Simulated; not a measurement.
## Molecular dynamics of Lu4Se4O12F3

input.yaml

```yaml
crystal:
  lattice:
    - [6.545343, 0.0, 0.0]
    - [0.0, 6.89829, 0.0]
    - [-0.99729, 0.0, 7.032792]
  atoms:
    - { symbol: Lu, position: [0.14727925, 0.63712421, 0.31936492] }
    - { symbol: Lu, position: [0.11679211, 0.86895224, 0.82095942] }
    - { symbol: Lu, position: [0.86142774, 0.13785772, 0.18019984] }
    - { symbol: Lu, position: [0.86537844, 0.36012873, 0.6706368] }
    - { symbol: Se, position: [0.66363697, 0.63783838, 0.22718116] }
    - { symbol: Se, position: [0.34177211, 0.36716076, 0.80768711] }
    - { symbol: Se, position: [0.34267019, 0.11311692, 0.30435345] }
    - { symbol: Se, position: [0.64328971, 0.88401032, 0.71524924] }
    - { symbol: O, position: [0.50717255, 0.21255854, 0.11910146] }
    - { symbol: O, position: [0.82691695, 0.03957348, 0.8693203] }
    - { symbol: O, position: [0.17346478, 0.48765684, 0.63084836] }
    - { symbol: O, position: [0.52086977, 0.29122779, 0.66769072] }
    - { symbol: O, position: [0.17208798, 0.17804966, 0.79048874] }
    - { symbol: O, position: [0.16515114, 0.9768289, 0.13137378] }
    - { symbol: O, position: [0.1626029, 0.29683252, 0.2935215] }
    - { symbol: O, position: [0.85636699, 0.80437567, 0.23233428] }
    - { symbol: O, position: [0.46514249, 0.80366889, 0.86693043] }
    - { symbol: O, position: [0.76387701, 0.66053337, 0.70541195] }
    - { symbol: O, position: [0.81611185, 0.45309069, 0.37858583] }
    - { symbol: O, position: [0.4873997, 0.66475378, 0.36922944] }
    - { symbol: F, position: [0.16351229, 0.59825125, 0.04382412] }
    - { symbol: F, position: [0.79127792, 0.10954331, 0.47762968] }
    - { symbol: F, position: [0.17086401, 0.91500846, 0.52473394] }
basis:
  ecutwfc: 500.0
kpoints:
  mp_grid: { grid: [2, 1, 1] }
hamiltonian:
  xc: r2scan
  dispersion: d3bj
scf:
  occupations: { method: fermi_dirac, width: 0.05 }
  lower_state_search: "off"
md:
  timestep: 1.5
  n_steps: 30
  ensemble: nve
  temperature: 1560.0
  initial_velocities: maxwell_boltzmann
  seed: 828271
```

Command:

```bash
$ dft run input.yaml --threads 2 --pin off --max-ram 5120MiB --backend cpu --events-out ev --progress --plain --runs-dir out
```

It goes on from the last frame of an earlier run, with new velocities.

Output, in part (step lines):

```
md step     0: t =     0.00 fs  T =  1560.0 K  F+E_penalty+E_count = -90152.38428185 eV  E_kin = 4.436203 eV  conserved = -90147.94807869 eV  (18 SCF iters)
[... lines left out ...]
```

The steps, from the saved trajectory:

```json
{"time (fs)": "0.0", "T (K)": "1560", "potential energy less start (eV)": "0.000", "conserved less start (meV/atom)": "0.00"}
{"time (fs)": "1.5", "T (K)": "1530", "potential energy less start (eV)": "0.087", "conserved less start (meV/atom)": "0.02"}
{"time (fs)": "3.0", "T (K)": "1490", "potential energy less start (eV)": "0.199", "conserved less start (meV/atom)": "0.06"}
{"time (fs)": "4.5", "T (K)": "1446", "potential energy less start (eV)": "0.326", "conserved less start (meV/atom)": "0.11"}
{"time (fs)": "6.0", "T (K)": "1403", "potential energy less start (eV)": "0.451", "conserved less start (meV/atom)": "0.16"}
{"time (fs)": "7.5", "T (K)": "1367", "potential energy less start (eV)": "0.555", "conserved less start (meV/atom)": "0.20"}
{"time (fs)": "9.0", "T (K)": "1343", "potential energy less start (eV)": "0.621", "conserved less start (meV/atom)": "0.24"}
{"time (fs)": "10.5", "T (K)": "1337", "potential energy less start (eV)": "0.639", "conserved less start (meV/atom)": "0.25"}
{"time (fs)": "12.0", "T (K)": "1350", "potential energy less start (eV)": "0.602", "conserved less start (meV/atom)": "0.24"}
{"time (fs)": "13.5", "T (K)": "1382", "potential energy less start (eV)": "0.512", "conserved less start (meV/atom)": "0.21"}
{"time (fs)": "15.0", "T (K)": "1428", "potential energy less start (eV)": "0.380", "conserved less start (meV/atom)": "0.15"}
{"time (fs)": "16.5", "T (K)": "1482", "potential energy less start (eV)": "0.223", "conserved less start (meV/atom)": "0.08"}
{"time (fs)": "18.0", "T (K)": "1537", "potential energy less start (eV)": "0.066", "conserved less start (meV/atom)": "0.00"}
{"time (fs)": "19.5", "T (K)": "1583", "potential energy less start (eV)": "-0.068", "conserved less start (meV/atom)": "-0.07"}
{"time (fs)": "21.0", "T (K)": "1614", "potential energy less start (eV)": "-0.156", "conserved less start (meV/atom)": "-0.11"}
{"time (fs)": "22.5", "T (K)": "1625", "potential energy less start (eV)": "-0.188", "conserved less start (meV/atom)": "-0.11"}
{"time (fs)": "24.0", "T (K)": "1618", "potential energy less start (eV)": "-0.166", "conserved less start (meV/atom)": "-0.06"}
{"time (fs)": "25.5", "T (K)": "1600", "potential energy less start (eV)": "-0.112", "conserved less start (meV/atom)": "0.02"}
{"time (fs)": "27.0", "T (K)": "1580", "potential energy less start (eV)": "-0.056", "conserved less start (meV/atom)": "0.08"}
{"time (fs)": "28.5", "T (K)": "1567", "potential energy less start (eV)": "-0.019", "conserved less start (meV/atom)": "0.08"}
{"time (fs)": "30.0", "T (K)": "1562", "potential energy less start (eV)": "-0.005", "conserved less start (meV/atom)": "0.03"}
{"time (fs)": "31.5", "T (K)": "1559", "potential energy less start (eV)": "0.002", "conserved less start (meV/atom)": "-0.05"}
{"time (fs)": "33.0", "T (K)": "1550", "potential energy less start (eV)": "0.027", "conserved less start (meV/atom)": "-0.09"}
{"time (fs)": "34.5", "T (K)": "1529", "potential energy less start (eV)": "0.086", "conserved less start (meV/atom)": "-0.09"}
{"time (fs)": "36.0", "T (K)": "1497", "potential energy less start (eV)": "0.179", "conserved less start (meV/atom)": "-0.05"}
{"time (fs)": "37.5", "T (K)": "1457", "potential energy less start (eV)": "0.294", "conserved less start (meV/atom)": "0.00"}
{"time (fs)": "39.0", "T (K)": "1415", "potential energy less start (eV)": "0.414", "conserved less start (meV/atom)": "0.05"}
{"time (fs)": "40.5", "T (K)": "1377", "potential energy less start (eV)": "0.523", "conserved less start (meV/atom)": "0.09"}
{"time (fs)": "42.0", "T (K)": "1348", "potential energy less start (eV)": "0.606", "conserved less start (meV/atom)": "0.13"}
{"time (fs)": "43.5", "T (K)": "1331", "potential energy less start (eV)": "0.653", "conserved less start (meV/atom)": "0.14"}
{"time (fs)": "45.0", "T (K)": "1329", "potential energy less start (eV)": "0.661", "conserved less start (meV/atom)": "0.14"}
```

All steps were run. The conserved energy stayed within 0.25 meV per atom of its start (net change 0.14 meV per atom), so the integration is sound. A run of 0.045 ps of so small a system gives no equilibrium averages. Limits of this set-up: coarse k mesh, odd electron count without spin.

Mean squared displacements from the first frame to the last, about the centre of mass: Lu 0.03 Å², Se 0.04 Å², O 0.27 Å², F 0.18 Å².

Last frame:

```xyz
23
Lattice="6.5453 0.0000 0.0000 0.0000 6.8983 0.0000 -0.9973 0.0000 7.0328" Properties=species:S:1:pos:R:3
Lu 0.566 4.381 2.260
Lu 0.031 6.025 5.893
Lu 5.445 0.759 1.226
Lu 4.876 2.375 4.534
Se 3.947 4.504 1.551
Se 1.471 2.598 5.732
Se 2.156 0.989 2.068
Se 3.390 6.109 5.116
O 3.623 1.428 1.245
O 4.450 0.355 6.017
O 0.416 3.642 4.664
O 2.846 2.040 4.928
O 0.181 1.474 5.793
O 1.490 6.616 1.028
O 0.792 2.106 1.780
O 5.555 5.723 1.173
O 2.088 6.197 6.332
O 4.576 4.906 5.607
O 5.175 3.588 2.677
O 2.853 3.941 2.681
F 0.860 4.259 -0.031
F 5.138 0.743 3.314
F 0.446 5.910 3.702
```

The run took 12 min on 2 threads of Arm Neoverse V2, on a shared host, peak memory 1.4 GiB.
